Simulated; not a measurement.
**GaSi2H7: trial inputs and their diagnosis**

Aim: try 3 inputs for GaSi2H7 as typed, read how each ends, and find what has to change.

The runs use an electronic-structure code, Gaussian basis; the settings change from run to run.

## (1) The geometry

An earlier PBE0-D4 in a triple-zeta def2 set relaxation fixed the geometry.

SMILES `[SiH3][SiH2][GaH2]`, 10 atoms, charge 0, spin multiplicity 1.

Atoms are counted from 1 here; the program's logs count them from 0.

Bond lengths: Si1–Si2 2.342 Å, Si1–H4 1.488 Å, Si1–H5 1.489 Å, Si1–H6 1.489 Å, Si2–Ga3 2.406 Å, Si2–H7 1.491 Å, Si2–H8 1.491 Å, Ga3–H9 1.572 Å, Ga3–H10 1.572 Å. Angles: Si2–Si1–H4 111.7°, Si2–Si1–H5 109.9°, Si2–Si1–H6 109.9°, H4–Si1–H5 108.6°, H4–Si1–H6 108.6°, H5–Si1–H6 108.1°, Si1–Si2–Ga3 109.0°, Si1–Si2–H7 107.9°, Si1–Si2–H8 107.8°, Ga3–Si2–H7 112.0°, Ga3–Si2–H8 111.9°, H7–Si2–H8 108.0°, Si2–Ga3–H9 120.7°, Si2–Ga3–H10 120.5°, H9–Ga3–H10 118.8°.

## (2) Attempt 1

Contents of in.yaml:

```yaml
crystal:
  periodic: [false, false, false]
  atoms:
    - {symbol: Si, position_ang: [-1.380025, 0.754116, -0.795511]}
    - {symbol: Si, position_ang: [0.045181, -0.986391, -0.143776]}
    - {symbol: Ga, position_ang: [1.816555, -0.082757, 1.209947]}
    - {symbol: H, position_ang: [-2.498699, 0.260643, -1.643067]}
    - {symbol: H, position_ang: [-0.615587, 1.773367, -1.565373]}
    - {symbol: H, position_ang: [-1.953511, 1.417645, 0.407345]}
    - {symbol: H, position_ang: [-0.768262, -1.992373, 0.597596]}
    - {symbol: H, position_ang: [0.566907, -1.637063, -1.379952]}
    - {symbol: H, position_ang: [1.654938, 0.031831, 2.769502]}
    - {symbol: H, position_ang: [3.132503, 0.460981, 0.543290]}
basis:
  gaussian: {orbitals: def2-mTZVP, final_grid: {core_spheres: 1, valence_spheres: 1, degree: 3}}
hamiltonian: {xc: {name: r2SCAN}}
```

Run with:

```bash
$ dft run in.yaml --threads 2 --pin off --events-out ev --progress --plain --max-ram 4352MiB
```

Standard output, cut to the lines that bear on the results:

```text
Functional definition: r2SCAN
  name "r2SCAN"
  cite "Furness, Kaplan, Ning, Perdew & Sun, J. Phys. Chem. Lett. 11, 8208 (2020) doi:10.1021/acs.jpclett.0c02405"
  cite "Furness, Kaplan, Ning, Perdew & Sun, J. Phys. Chem. Lett. 11, 9248 (2020) doi:10.1021/acs.jpclett.0c03077"
  parent r2scan
[...]
1111 factors; their error is unknown
[...]
mean field -68412.48961292 eV, -2514.1126216239 hartree, gradient 4.0e-6 eV, S^2 0.000000; 19 other end points of the search recorded, 0 dependent functions left out
reference -68412.48972505 eV, -2514.1126257446 hartree; 33, 33 occupied and 68, 68 virtual orbitals, 1111 factors
Total energy: -68412.48972505 eV, -2514.1126257446 hartree
```

It took 38 s on 2 threads of Arm Neoverse V2, shared host.

**Diagnosis.** The run converged, but a converged run isn't a right one. The integration grid is far too coarse. Its energy carries the error of the grid. Fix: drop final_grid and take the default grid.

## (3) Attempt 2

Contents of in.yaml:

```yaml
crystal:
  periodic: [false, false, false]
  atoms:
    - {symbol: Si, position_ang: [-1.380025, 0.754116, -0.795511]}
    - {symbol: Si, position_ang: [0.045181, -0.986391, -0.143776]}
    - {symbol: Ga, position_ang: [1.816555, -0.082757, 1.209947]}
    - {symbol: H, position_ang: [-2.498699, 0.260643, -1.643067]}
    - {symbol: H, position_ang: [-0.615587, 1.773367, -1.565373]}
    - {symbol: H, position_ang: [-1.953511, 1.417645, 0.407345]}
    - {symbol: H, position_ang: [-0.768262, -1.992373, 0.597596]}
    - {symbol: H, position_ang: [0.566907, -1.637063, -1.379952]}
    - {symbol: H, position_ang: [1.654938, 0.031831, 2.769502]}
    - {symbol: H, position_ang: [3.132503, 0.460981, 0.543290]}
basis:
  gaussian: {orbitals: ANO-RCC-VTZP}
magnetization: {spin_polarized: true, initial_magnetization: 0}
hamiltonian: {xc: {name: HF}}
correlation: {method: mp2, frozen_orbitals: {Si: 9}}
```

Same command.

Standard output:

```text
Functional definition: HF
  name "HF"
  cite "Fock, Z. Phys. 61, 126 (1930) doi:10.1007/BF01340294"
  parent pbe
  exchange = exact_x
  correlation = 0
Error: "frozen_orbitals" has no count for Ga
```

Run time: 0.05 s. Hardware: 2 threads of Arm Neoverse V2, shared host.

What is wrong: Refused before any calculation. Frozen orbitals are typed for one element alone, and the program wants a count for each. Fix: leave frozen_orbitals out, or give every element a count that its core really has.

## (4) Attempt 3

Contents of in.yaml:

```yaml
crystal:
  periodic: [false, false, false]
  atoms:
    - {symbol: Si, position_ang: [-1.380025, 0.754116, -0.795511]}
    - {symbol: Si, position_ang: [0.045181, -0.986391, -0.143776]}
    - {symbol: Ga, position_ang: [1.816555, -0.082757, 1.209947]}
    - {symbol: H, position_ang: [-2.498699, 0.260643, -1.643067]}
    - {symbol: H, position_ang: [-0.615587, 1.773367, -1.565373]}
    - {symbol: H, position_ang: [-1.953511, 1.417645, 0.407345]}
    - {symbol: H, position_ang: [-0.768262, -1.992373, 0.597596]}
    - {symbol: H, position_ang: [0.566907, -1.637063, -1.379952]}
    - {symbol: H, position_ang: [1.654938, 0.031831, 2.769502]}
    - {symbol: H, position_ang: [3.132503, 0.460981, 0.543290]}
basis:
  gaussian: {orbitals: def2-SVP, final_grid: {core_spheres: 5, valence_spheres: 4, degree: 11}, nuclear_model: gaussian}
magnetization: {spin_polarized: true, initial_magnetization: 1}
hamiltonian: {xc: {name: HF}}
correlation: {method: ccsd_t, electrons: all, diis_vectors: 2}
accuracy: high
scf: {lower_state_search: light}
```

Launched as before.

Standard output:

```text
Error: a molecule whose nuclei and cores have a total charge of 66 cannot have a net charge of 0 together with 1 unpaired electrons
```

Run time: 0.05 s. Hardware: 2 threads of Arm Neoverse V2, shared host.

**Diagnosis.** Refused before any calculation. The number of unpaired electrons doesn't fit the electron count. To mend it, make charge and initial_magnetization agree: an even electron count takes an even number of unpaired electrons.

## (5) Summary

```csv
attempt,level,ended,cause,time
1,r2SCAN/def2-mTZVP,converged,the integration grid is far too coarse,38 s
2,MP2/ANO-RCC-VTZP,refused,"frozen orbitals are typed for one element alone, and the program wants a count for each",0.05 s
3,CCSD(T)/def2-SVP,refused,the number of unpaired electrons doesn't fit the electron count,0.05 s
```

In words: 1 converged, 2 refused. A refusal costs next to no computing time. The dangerous case is the input that converges on a wrong geometry, charge, spin, basis or grid: often only a look at the input shows it.
